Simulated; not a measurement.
EuAgSb under changes of volume

One of the cells (27.031 Å³/atom); the others are scaled copies at fixed shape and fractional positions:

```
Eu Sb Ag
1.0
     4.75500    0.00000    0.00000
    -2.37750    4.11795    0.00000
     0.00000    0.00000    8.28300
Eu Sb Ag
2 2 2
Direct
  0.00000 0.00000 0.50000
  0.00000 0.00000 0.00000
  0.66667 0.33333 0.75000
  0.33333 0.66667 0.25000
  0.66667 0.33333 0.25000
  0.33333 0.66667 0.75000
```

- Program: an electronic-structure code
- Functional: PBEsol
- Potentials or basis: built-in PAW
- Cutoff: 420 eV (not typed: the program's choice for these potentials)
- k mesh: 7 × 7 × 4
- Occupations: fermi-dirac, width 0.05 eV
- Spin: collinear spin, ferromagnetic start
- Starting moments: [7.0, 7.0, 0.0, 0.0, 0.0, 0.0] μB

```csv
volume (Å³/atom),energy over the lowest point (meV/atom),pressure (GPa)
25.409,0.14,0.7
25.950,0.00,-0.6
26.491,?,?
27.031,11.29,-2.7
27.572,21.85,-3.6
28.113,35.14,-4.3
28.653,50.86,-5.0
```

**Question.** What does the run at 26.491 Å³/atom give?

**Answer.** Energy over the lowest point 3.88 meV/atom; pressure -1.7 GPa.

Worked out: A Birch-Murnaghan fit of order 3 (a polynomial in V^(-2/3)) to the other rows has its minimum at 25.69 Å³/atom with B0 = V·E''(V) = 60 GPa and B' = 4.9 at fixed shape and positions, which overstates the stiffness. It gives 3.88 meV/atom at 26.491 Å³/atom, against the run's 3.88, and -dE/dV = -1.7 GPa, against -1.7.

Energies are extrapolated to zero smearing.

Caveats: without U or exact exchange the f levels are misplaced, which can close gaps and shift moments and volumes; the PAW data sets come from PBE, with cores solved anew for the run's functional, which leaves a small shift of forces and pressure.

Timing: 7 timed runs behind this (PBEsol single point; inputs of 6 atoms) took 31 to 37 s of wall time each (median 36 s), on one thread of Intel Xeon at 2.3 GHz. Launch command: `dft run input.yaml --threads 1 --pin off --max-ram 3584MiB --backend cpu --events-out ev --progress --plain --runs-dir out`. The hosts were shared with other jobs. The program was a development build.
